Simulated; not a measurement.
# BW: one candidate structure, part 2 of 3

Aim: relax BW from this start, structure reported for this formula (I4_1/amd, No. 141), and see where it ends.

DFT PBE, scalar-relativistic, plane waves, PAW. Earlier steps stand in the parts before.

### 3 Rough relaxation on the coarse mesh

input.yaml

```yaml
crystal:
  lattice:
    - [-1.5575, 1.5575, 8.465]
    - [1.5575, -1.5575, 8.465]
    - [1.5575, 1.5575, -8.465]
  atoms:
    - { symbol: B, position: [0.352, 0.352, 0.0] }
    - { symbol: B, position: [0.102, 0.602, 0.5] }
    - { symbol: B, position: [0.398, 0.898, 0.5] }
    - { symbol: B, position: [0.648, 0.648, 0.0] }
    - { symbol: W, position: [0.197, 0.197, 0.0] }
    - { symbol: W, position: [0.947, 0.447, 0.5] }
    - { symbol: W, position: [0.553, 0.053, 0.5] }
    - { symbol: W, position: [0.803, 0.803, 0.0] }
basis:
  ecutwfc: 420
kpoints:
  mp_grid: { grid: [8, 8, 8] }
hamiltonian:
  xc: pbe
scf:
  occupations: { method: gaussian, width: 0.1 }
  lower_state_search: "off"
output:
  forces: true
  stress: true
  eigenvalues: true
relax:
  adjacent_minimum: "off"
  f_tol: 0.04
  max_steps: 70
  cell: { stress_tol: 0.4 }
```

On the command line:

```sh
> dft run input.yaml --threads 1 --pin off --max-ram 2560MiB --backend cpu --events-out ev --progress --plain --runs-dir out
```

Standard output:

```text
Warning: RAYON_NUM_THREADS=1 ignored (pool sized by the plan → 1); use --threads N
basis.fft_grid_basis auto: the FFT boxes are laid along the combinations [[1, 0, 1], [0, 1, 1], [0, 0, 1]] of the cell's own vectors, 3.115, 3.115 and 8.747 Å long. The dense box has 24×24×60 points. Along the cell's own vectors, as sized, it would have 60×60×60, 6.25 times as many. Of the 16 symmetry operations that the crystal satisfies within crystal.symmetry.tolerance (time reversal apart; of a slab, those that keep its plane) the dense box along the cell's own vectors carries 16, and the one as laid loses 12 of those. basis.fft_grid_basis: typed keeps the cell's own vectors: state it where this run's energies or levels are differenced outside the engine with another run's, or held beside a run that keeps those vectors.
Engine: dft, aarch64-unknown-linux-gnu
Pseudopotentials: kind: paw
Pseudopotential: B, paw, valence charge 3, recommended cutoff 420 eV (normal), B.paw
Pseudopotential: W, paw, valence charge 14, recommended cutoff 420 eV (normal), W.paw
Functional definition: PBE
  parameter kappa = 0.804
  parameter beta = 0.06672455060314922
  exchange = pbe_x(kappa = kappa, mu = beta*pi^2/3)
  correlation = pbe_c(beta = beta)
Crystal: 8 atoms, lattice volume = 82.138 Å³
Basis set: ecut = 420 eV, 1641 PW (Γ), FFT grids on a1+a3, a2+a3, a3, exchange–correlation on 48×48×120 points (8 copies of the dense FFT grid, shifted against one another)
Bands: 42, of which v1, the nominal top of the filled ones, is band 34 counted from 1 (33 counted from 0)
Symmetry: 16 space group operations
Space group: I41/amd (ITA 141), of the structure as read, at distance tolerance 4.3e-5 Å
k-points: 59 of 512
Non-local potential: B, projectors of the file, l = 0: 2, l = 1: 2, l = 2: 1
Non-local potential: W, projectors of the file, l = 0: 3, l = 1: 2, l = 2: 2, l = 3: 1
PAW form: soft (Blöchl's): semilocal exchange-correlation on the pseudo side does not see the compensation charge
PAW one-centre angular grid: B, 110 points (default); XC on 64 Gauss nodes
PAW one-centre angular grid: W, 590 points (default); XC on 64 Gauss nodes
Initial density: superposition of atomic densities (neutral atoms: chi_scale 0, normalization atom), corrected by the library's trained network
Initial wavefunctions: pseudopotential atomic-orbital guess
Functional: x = pbe(κ = 0.804, μ = 0.2195149727645171), c = pbe(β = 0.06672455060314922)
SCF iter   1: F=—  HF=-42165.381867 eV  |F-HF|=—  |Δ(HF+E_count)|=         —  Δρ=2.60e-3  dr2=2.16e-3  ethr=1.77e-3  ⟨swp⟩=5.8  Hψ=9999  notcnv=0
preconditioner: auto → Kerker (q_TF=auto, 2.644 Å⁻¹)  [metal: Δε(μ)=0.022 eV  Ē_g=7.660 eV  σ=0.100 eV  W_gap=0.12  n_scr=22 (ndim 8)  ℏωp=24.6 eV  f_vac=0.000  D(μ)=2.10/eV (n_scr^D=12)]
SCF iter   2: F=—  HF=-42165.382259 eV  |F-HF|=—  |Δ(HF+E_count)|=   3.92e-4  Δρ=1.48e-3  dr2=7.10e-4  ethr=3.18e-6  ⟨swp⟩=2.0  Hψ=4907  notcnv=0
SCF iter   3: F=—  HF=-42165.382678 eV  |F-HF|=—  |Δ(HF+E_count)|=   4.19e-4  Δρ=1.53e-4  dr2=8.87e-6  ethr=1.04e-6  ⟨swp⟩=2.8  Hψ=4057  notcnv=0
SCF iter   4: F=—  HF=-42165.382681 eV  |F-HF|=—  |Δ(HF+E_count)|=   3.39e-6  Δρ=3.24e-5  dr2=4.72e-7  ethr=1.30e-8  ⟨swp⟩=1.4  Hψ=2805  notcnv=0
iter 5 did not close the SCF: its close was put off for the readings that it lacked (scf_convergence_deferred on its scf_iter line)
SCF iter   5: F=-42165.382682 eV  HF=-42165.382682 eV  |F-HF|=4.99e-9  |Δ(HF+E_count)|=   9.70e-8  Δρ=5.51e-6  dr2=1.86e-8  ethr=6.93e-10  ⟨swp⟩=1.9  Hψ=2992  notcnv=0
SCF iter   6: F=-42165.382682 eV  HF=-42165.382682 eV  |F-HF|=4.22e-10  |Δ(HF+E_count)|=  5.97e-10  Δρ=8.39e-7  dr2=6.54e-10  ethr=2.73e-11  ⟨swp⟩=6.6  Hψ=8865  notcnv=0
SCF 1 converged in 6 iterations: F = -42165.382682 eV  dr2 = 6.54e-10
relax step   1: F+E_penalty+E_count = -42165.38268155 eV  Δ(F+E_penalty+E_count) = +0.000e0 eV  max|allowed force component| = 2.017e0 eV/Å  Δτ_max = 0.0000 Å  P = +11.015 GPa  Ω = 82.138 Å³  (6 SCF iters, dr2 threshold 1.00e-7 eV, accepted)
Crystal: 8 atoms, lattice volume = 84.815 Å³
Basis set: ecut = 420 eV, 1665 PW (Γ), FFT grids on a1+a3, a2+a3, a3, exchange–correlation on 48×48×120 points (8 copies of the dense FFT grid, shifted against one another)
Initial density: handed on by an earlier stage of this run
Initial wavefunctions: those handed on with the density
iter 1 solved again at ethr=2.34e-4 eV; its pass at ethr=3.10e-3 eV (dr2=1.59e-1 eV) is discarded
SCF iter   1: F=—  HF=-42165.750617 eV  |F-HF|=—  |Δ(HF+E_count)|=         —  Δρ=9.48e-3  dr2=1.60e-1  ethr=2.34e-4  ⟨swp⟩=1.0  Hψ=12902  notcnv=0
preconditioner: auto → Kerker (q_TF=auto, 2.630 Å⁻¹)  [metal: Δε(μ)=0.023 eV  Ē_g=7.401 eV  σ=0.100 eV  W_gap=0.13  n_scr=22 (ndim 8)  ℏωp=24.2 eV  f_vac=0.000  D(μ)=2.06/eV (n_scr^D=12)]
SCF iter   2: F=—  HF=-42165.721217 eV  |F-HF|=—  |Δ(HF+E_count)|=   2.94e-2  Δρ=5.49e-3  dr2=5.51e-2  ethr=2.34e-4  ⟨swp⟩=1.2  Hψ=2491  notcnv=0
SCF iter   3: F=—  HF=-42165.704816 eV  |F-HF|=—  |Δ(HF+E_count)|=   1.64e-2  Δρ=6.18e-4  dr2=5.79e-4  ethr=8.11e-5  ⟨swp⟩=2.0  Hψ=3520  notcnv=0
SCF iter   4: F=—  HF=-42165.704677 eV  |F-HF|=—  |Δ(HF+E_count)|=   1.39e-4  Δρ=1.16e-4  dr2=7.76e-6  ethr=8.51e-7  ⟨swp⟩=2.0  Hψ=3552  notcnv=0
iter 5 did not close the SCF: its close was put off for the readings that it lacked (scf_convergence_deferred on its scf_iter line)
SCF iter   5: F=-42165.704677 eV  HF=-42165.704677 eV  |F-HF|=2.12e-7  |Δ(HF+E_count)|=   1.29e-7  Δρ=1.96e-5  dr2=3.85e-7  ethr=1.14e-8  ⟨swp⟩=2.0  Hψ=3674  notcnv=0
SCF iter   6: F=-42165.704677 eV  HF=-42165.704677 eV  |F-HF|=7.13e-10  |Δ(HF+E_count)|=   4.63e-8  Δρ=2.36e-6  dr2=3.37e-9  ethr=5.66e-10  ⟨swp⟩=4.2  Hψ=9973  notcnv=0
SCF 2 converged in 6 iterations: F = -42165.704677 eV  dr2 = 3.37e-9
relax step   2: F+E_penalty+E_count = -42165.70467716 eV  Δ(F+E_penalty+E_count) = -3.220e-1 eV  max|allowed force component| = 1.139e0 eV/Å  Δτ_max = 0.0399 Å  P = -1.725 GPa  Ω = 84.815 Å³  energy of the carried Pulay correction = -2.988e-3 eV  (6 SCF iters, dr2 threshold 8.00e-7 eV, accepted)
Crystal: 8 atoms, lattice volume = 84.039 Å³
iter 1 solved again at ethr=1.96e-4 eV; its pass at ethr=3.10e-3 eV (dr2=1.34e-1 eV) is discarded
SCF iter   1: F=—  HF=-42165.964107 eV  |F-HF|=—  |Δ(HF+E_count)|=         —  Δρ=9.62e-3  dr2=1.34e-1  ethr=1.96e-4  ⟨swp⟩=1.0  Hψ=11927  notcnv=0
preconditioner: auto → Kerker (q_TF=auto, 2.634 Å⁻¹)  [metal: Δε(μ)=0.020 eV  Ē_g=7.450 eV  σ=0.100 eV  W_gap=0.11  n_scr=22 (ndim 8)  ℏωp=24.3 eV  f_vac=0.000  D(μ)=2.65/eV (n_scr^D=22)]
SCF iter   2: F=—  HF=-42165.938356 eV  |F-HF|=—  |Δ(HF+E_count)|=   2.58e-2  Δρ=5.84e-3  dr2=5.06e-2  ethr=1.96e-4  ⟨swp⟩=1.0  Hψ=2479  notcnv=0
SCF iter   3: F=—  HF=-42165.920905 eV  |F-HF|=—  |Δ(HF+E_count)|=   1.75e-2  Δρ=5.26e-4  dr2=3.50e-4  ethr=7.45e-5  ⟨swp⟩=2.0  Hψ=3531  notcnv=0
SCF iter   4: F=—  HF=-42165.920851 eV  |F-HF|=—  |Δ(HF+E_count)|=   5.42e-5  Δρ=1.34e-4  dr2=9.37e-6  ethr=5.14e-7  ⟨swp⟩=2.0  Hψ=3553  notcnv=0
iter 5 did not close the SCF: its close was put off for the readings that it lacked (scf_convergence_deferred on its scf_iter line)
SCF iter   5: F=-42165.920850 eV  HF=-42165.920850 eV  |F-HF|=2.27e-7  |Δ(HF+E_count)|=   7.23e-7  Δρ=1.76e-5  dr2=3.63e-7  ethr=1.38e-8  ⟨swp⟩=2.0  Hψ=3585  notcnv=0
SCF iter   6: F=-42165.920850 eV  HF=-42165.920850 eV  |F-HF|=1.05e-9  |Δ(HF+E_count)|=   4.63e-8  Δρ=2.08e-6  dr2=3.14e-9  ethr=5.34e-10  ⟨swp⟩=3.9  Hψ=10019  notcnv=0
SCF 3 converged in 6 iterations: F = -42165.920850 eV  dr2 = 3.14e-9
relax step   3: F+E_penalty+E_count = -42165.92084987 eV  Δ(F+E_penalty+E_count) = -2.162e-1 eV  max|allowed force component| = 3.128e-1 eV/Å  Δτ_max = 0.0667 Å  P = -0.521 GPa  Ω = 84.039 Å³  energy of the carried Pulay correction = -2.132e-3 eV  (6 SCF iters, dr2 threshold 8.00e-7 eV, accepted)
Crystal: 8 atoms, lattice volume = 83.893 Å³
Basis set: ecut = 420 eV, 1657 PW (Γ), FFT grids on a1+a3, a2+a3, a3, exchange–correlation on 48×48×120 points (8 copies of the dense FFT grid, shifted against one another)
iter 1 solved again at ethr=2.44e-5 eV; its pass at ethr=3.10e-3 eV (dr2=1.66e-2 eV) is discarded
SCF iter   1: F=—  HF=-42165.945846 eV  |F-HF|=—  |Δ(HF+E_count)|=         —  Δρ=4.61e-3  dr2=1.69e-2  ethr=2.44e-5  ⟨swp⟩=1.4  Hψ=11917  notcnv=0
preconditioner: auto → Kerker (q_TF=auto, 2.634 Å⁻¹)  [metal: Δε(μ)=0.028 eV  Ē_g=7.471 eV  σ=0.100 eV  W_gap=0.16  n_scr=22 (ndim 8)  ℏωp=24.3 eV  f_vac=0.000  D(μ)=2.18/eV (n_scr^D=12)]
SCF iter   2: F=—  HF=-42165.942152 eV  |F-HF|=—  |Δ(HF+E_count)|=   3.69e-3  Δρ=2.73e-3  dr2=6.13e-3  ethr=2.44e-5  ⟨swp⟩=1.0  Hψ=2478  notcnv=0
SCF iter   3: F=—  HF=-42165.939843 eV  |F-HF|=—  |Δ(HF+E_count)|=   2.31e-3  Δρ=2.63e-4  dr2=4.52e-5  ethr=9.02e-6  ⟨swp⟩=2.0  Hψ=3467  notcnv=0
SCF iter   4: F=—  HF=-42165.939855 eV  |F-HF|=—  |Δ(HF+E_count)|=   1.18e-5  Δρ=5.79e-5  dr2=1.65e-6  ethr=6.65e-8  ⟨swp⟩=2.0  Hψ=3550  notcnv=0
SCF iter   5: F=-42165.939855 eV  HF=-42165.939855 eV  |F-HF|=1.96e-8  |Δ(HF+E_count)|=   2.79e-9  Δρ=9.04e-6  dr2=5.32e-8  ethr=1.18e-9  ⟨swp⟩=6.1  Hψ=9618  notcnv=0
SCF 4 converged in 5 iterations: F = -42165.939855 eV  dr2 = 5.32e-8
relax step   4: F+E_penalty+E_count = -42165.93985523 eV  Δ(F+E_penalty+E_count) = -1.901e-2 eV  max|allowed force component| = 1.948e-1 eV/Å  Δτ_max = 0.0323 Å  P = +0.128 GPa  Ω = 83.893 Å³  energy of the carried Pulay correction = -1.969e-3 eV  (5 SCF iters, dr2 threshold 8.00e-7 eV, accepted)
Crystal: 8 atoms, lattice volume = 83.863 Å³
iter 1 solved again at ethr=2.47e-6 eV; its pass at ethr=3.10e-3 eV (dr2=1.68e-3 eV) is discarded
SCF iter   1: F=—  HF=-42165.945571 eV  |F-HF|=—  |Δ(HF+E_count)|=         —  Δρ=1.22e-3  dr2=1.70e-3  ethr=2.47e-6  ⟨swp⟩=1.9  Hψ=11705  notcnv=0
preconditioner: auto → Kerker (q_TF=auto, 2.635 Å⁻¹)  [metal: Δε(μ)=0.018 eV  Ē_g=7.475 eV  σ=0.100 eV  W_gap=0.10  n_scr=22 (ndim 8)  ℏωp=24.3 eV  f_vac=0.000  D(μ)=2.31/eV (n_scr^D=14)]
SCF iter   2: F=—  HF=-42165.945254 eV  |F-HF|=—  |Δ(HF+E_count)|=   3.17e-4  Δρ=7.08e-4  dr2=6.15e-4  ethr=2.47e-6  ⟨swp⟩=1.2  Hψ=2496  notcnv=0
SCF iter   3: F=—  HF=-42165.945078 eV  |F-HF|=—  |Δ(HF+E_count)|=   1.76e-4  Δρ=1.00e-4  dr2=1.52e-5  ethr=9.04e-7  ⟨swp⟩=2.0  Hψ=3406  notcnv=0
SCF iter   4: F=-42165.945074 eV  HF=-42165.945074 eV  |F-HF|=1.58e-7  |Δ(HF+E_count)|=   4.65e-6  Δρ=2.50e-5  dr2=3.64e-7  ethr=1.18e-9  ⟨swp⟩=5.3  Hψ=11686  notcnv=0
SCF 5 converged in 4 iterations: F = -42165.945074 eV  dr2 = 3.64e-7
relax step   5: F+E_penalty+E_count = -42165.94507351 eV  Δ(F+E_penalty+E_count) = -5.218e-3 eV  max|allowed force component| = 7.712e-3 eV/Å  Δτ_max = 0.0050 Å  P = +0.080 GPa  Ω = 83.863 Å³  energy of the carried Pulay correction = -1.936e-3 eV  (4 SCF iters, dr2 threshold 8.00e-7 eV, accepted)
Initial wavefunctions: pseudopotential atomic-orbital guess (no wavefunctions were taken with the density)
iter 1 solved again at ethr=6.77e-9 eV; its pass at ethr=3.10e-3 eV (dr2=4.60e-6 eV) is discarded
SCF iter   1: F=—  HF=-42165.946890 eV  |F-HF|=—  |Δ(HF+E_count)|=         —  Δρ=1.50e-4  dr2=1.14e-6  ethr=6.77e-9  ⟨swp⟩=4.2  Hψ=17923  notcnv=0
preconditioner: auto → Kerker (q_TF=auto, 2.635 Å⁻¹)  [metal: Δε(μ)=0.015 eV  Ē_g=7.478 eV  σ=0.100 eV  W_gap=0.08  n_scr=22 (ndim 8)  ℏωp=24.3 eV  f_vac=0.000  D(μ)=2.31/eV (n_scr^D=14)]
SCF iter   2: F=—  HF=-42165.946926 eV  |F-HF|=—  |Δ(HF+E_count)|=   3.64e-5  Δρ=7.73e-5  dr2=3.39e-7  ethr=1.67e-9  ⟨swp⟩=1.0  Hψ=2478  notcnv=0
SCF iter   3: F=—  HF=-42165.946932 eV  |F-HF|=—  |Δ(HF+E_count)|=   5.30e-6  Δρ=3.40e-6  dr2=1.02e-8  ethr=4.99e-10  ⟨swp⟩=2.0  Hψ=4211  notcnv=0
SCF iter   4: F=-42165.946932 eV  HF=-42165.946932 eV  |F-HF|=6.48e-10  |Δ(HF+E_count)|=   2.98e-9  Δρ=1.39e-6  dr2=9.65e-10  ethr=7.53e-12  ⟨swp⟩=5.7  Hψ=8632  notcnv=0
SCF 6 converged in 4 iterations: F = -42165.946932 eV  dr2 = 9.65e-10
relax step   6: F+E_penalty+E_count = -42165.94693174 eV  Δ(F+E_penalty+E_count) = -1.858e-3 eV  max|allowed force component| = 7.437e-3 eV/Å  Δτ_max = 0.0000 Å  P = +0.080 GPa  Ω = 83.863 Å³  stress off target by 9.16e-2 GPa  SCF on the basis re-selected at this cell (its energy is not comparable with the rows above)  (4 SCF iters)
basis re-selected at this cell: Δ(F+E_penalty+E_count) = -1.858e-3 eV, ΔP = -0.001 GPa vs the last step (what re-selecting the basis moved, of the pressure what is left beyond the Pulay correction that the steps carried, after the strain that the cell walked since its last selection, with what the two solves' SCF thresholds leave and, on support functions, any second-order correction that the steps lacked; it is no measure of the basis error at this ecutwfc). This SCF's stress stands 9.16e-2 GPa from its target on what of the cell is left free (relax.cell.stress_tol is 4.00e-1 GPa) and its largest allowed force component is 7.44e-3 eV/Å (relax.f_tol is 4.00e-2 eV/Å): within both
SCF converged after 4 iterations
Free energy (F): -42165.946932 eV
Harris-Foulkes:  -42165.946932 eV  (|F-HF|=6.48e-10)
Internal energy: -42165.935365 eV  (E = F + TS)
E sigma→0 (E₀):  -42165.941148 eV
Entropy (-TS):   -0.011567 eV (-1.446 meV/atom)
Fermi energy:    21.535310 eV
--- Per-component energies (eV) ---
  E_band       = -264.727533
  E_kinetic    = 2010.134043
  E_local      = -2602.549110  (includes V_loc(G=0)·N_el)
  E_nonlocal   = 43.859686
  E_hartree    = 956.282766
  E_xc         = -1202.820749
  E_vxc        = -1116.494576  (∫ρ·V_xc dr)
  E_paw        = -34565.057395  (= ΣΔE_a)
  E_vpaw       = -512.242886  (= ΣTr[D̂ρ^β])
  E_aug_tail   = -0.000240  (compensation charges beyond the density's cutoff)
  E_ewald      = -6805.784366
  E_smearing   = -0.011567  (= −TS)
  E_closure    = 0.000000  (closes the sum)
  Σ components = -42165.946932   (vs F -42165.946932, Δ=0.00e0)
--- Forces (eV/Å), atoms counted from 1 ---
  atom   1  B      0.00000000     0.00000000     0.00349182
  atom   2  B      0.00000000    -0.00000000     0.00349182
  atom   3  B      0.00000000     0.00000000    -0.00349182
  atom   4  B      0.00000000    -0.00000000    -0.00349182
  atom   5  W      0.00000000     0.00000000     0.00743662
  atom   6  W      0.00000000     0.00000000     0.00743662
  atom   7  W      0.00000000     0.00000000    -0.00743662
  atom   8  W      0.00000000     0.00000000    -0.00743662
  max |Σ_I F_I| component: 2.17e-19 eV/Å
--- Stress (GPa, compression-positive) ---
        0.091564       0.000000       0.000000
        0.000000       0.091564       0.000000
        0.000000       0.000000       0.055919
  P = ⅓ Tr σ = 0.0797 GPa (0.797 kbar)
--- Band table (eV; the first three rows and the last of 59) ---
  k-point 0: bands = ["-53.0732", "-53.0429", "-53.0049", "-52.9743", "-17.7463", "-17.3854", "-17.3854", "-17.3785", "-17.3717", "-17.3717", "-17.3685", "-17.1127", "-17.1127", "-17.0683", "-17.0683", "-16.9718", "7.4079", "8.6989", "11.3876", "12.5532", "15.6970", "15.9646", "16.0540", "16.7923", "16.7923", "16.9984", "16.9984", "17.5088", "18.0961", "18.4038", "20.4598", "20.4598", "20.8388", "21.5099", "21.6392", "21.6392", "21.6821", "22.1393", "22.5883", "23.5575", "24.3529", "24.3529"]
  k-point 1: bands = ["-53.0641", "-53.0361", "-53.0057", "-52.9775", "-17.7116", "-17.5262", "-17.4802", "-17.4092", "-17.3895", "-17.3856", "-17.2420", "-17.1509", "-17.1506", "-17.0997", "-17.0678", "-16.9791", "7.9328", "9.0071", "12.0046", "13.0145", "15.1428", "15.2992", "15.7603", "16.1604", "16.4595", "16.8284", "16.9030", "17.9588", "18.7690", "19.2629", "19.3236", "19.4617", "20.0648", "20.6211", "20.9565", "21.8084", "22.4577", "22.5948", "23.1570", "23.2294", "23.4982", "25.0825"]
  k-point 2: bands = ["-53.0414", "-53.0200", "-53.0071", "-52.9857", "-17.6504", "-17.6168", "-17.5966", "-17.5006", "-17.4652", "-17.3672", "-17.3468", "-17.2374", "-17.2289", "-17.1021", "-17.0386", "-17.0339", "9.1955", "9.8444", "13.3093", "13.4560", "14.1320", "14.6349", "15.0135", "15.0731", "16.7562", "16.9564", "17.1334", "17.1392", "17.7131", "17.8351", "18.4668", "19.2027", "19.6333", "21.0965", "21.5809", "22.8500", "23.0781", "23.4870", "23.5793", "23.8767", "24.4910", "25.8134"]
  k-point 58: bands = ["-53.0613", "-53.0613", "-52.9864", "-52.9864", "-17.6398", "-17.6398", "-17.4163", "-17.4163", "-17.3260", "-17.3260", "-17.1493", "-17.1493", "-17.0927", "-17.0927", "-17.0464", "-17.0464", "7.9355", "7.9355", "12.1183", "12.1183", "16.1484", "16.1484", "16.3072", "16.3072", "16.7848", "16.7848", "17.0015", "17.0015", "18.1736", "18.1736", "20.6860", "20.6860", "21.0969", "21.0969", "21.3813", "21.3813", "22.4541", "22.4541", "23.1468", "23.1468", "23.6654", "23.6654"]
--- Relaxed structure (5 steps of the walk, 5 accepted, 1 SCFs on fresh bases) ---
  F+E_penalty+E_count = -42165.94693174 eV   max|allowed force component| = 7.437e-3 eV/Å   (the final SCF, on the basis selected at the relaxed cell)
  cell:  # Å, volume = 83.8628 Å³
    - [-1.5715292805851182, 1.5715292805851182, 8.489152605522243]
    - [1.5715292805851182, -1.5715292805851182, 8.489152605522243]
    - [1.5715292805851182, 1.5715292805851182, -8.489152605522243]
  atoms:
    - { symbol: B, position: [0.34387380578271076, 0.34387380578271076, -7.747785171218269e-34] }
    - { symbol: B, position: [0.09387380578271075, 0.5938738057827108, 0.5] }
    - { symbol: B, position: [0.4061261942172892, 0.9061261942172891, 0.5] }
    - { symbol: B, position: [0.6561261942172892, 0.6561261942172892, 5.209790368986527e-33] }
    - { symbol: W, position: [0.19683622613291896, 0.19683622613291896, 1.0406256942241577e-33] }
    - { symbol: W, position: [0.946836226132919, 0.44683622613291896, 0.5] }
    - { symbol: W, position: [0.553163773867081, 0.053163773867080995, 0.49999999999999994] }
    - { symbol: W, position: [0.803163773867081, 0.803163773867081, -4.989050869542658e-33] }
```

Wall time 87 s (1 thread of an Arm CPU, shared host); peak memory 0.44 GiB.

Step by step:

```csv
step,E - E(step 1) (eV/cell),largest force component (eV/Å),pressure (GPa),volume (Å³)
1,0.0000,2.0168,11.02,82.14
2,-0.3220,1.1393,-1.72,84.82
3,-0.5382,0.3128,-0.52,84.04
4,-0.5572,0.1948,0.13,83.89
5,-0.5624,0.0077,0.08,83.86
6,-0.5642,0.0074,0.08,83.86
```

Step 1 is the start. Step 6 repeats the geometry before it on a plane-wave basis chosen anew for that cell, so its energy need not be comparable with the rows above.

Lengths and angles in the start's conventional setting:

|  | before | after | change |
| --- | --- | --- | --- |
| a (Å) | 3.115 | 3.143 | +0.9 % |
| b (Å) | 3.115 | 3.143 | +0.9 % |
| c (Å) | 16.930 | 16.978 | +0.3 % |
| volume (Å³/atom) | 10.27 | 10.48 | +2.1 % |
| shortest distance (Å) | 1.741 | 1.894 | +8.8 % |
| space group (0.01 Å) | I4_1/amd | I4_1/amd | same |

The run keeps the 16 symmetry operations of the start, so it could not have lowered the symmetry.

[end of part 2 of 3]
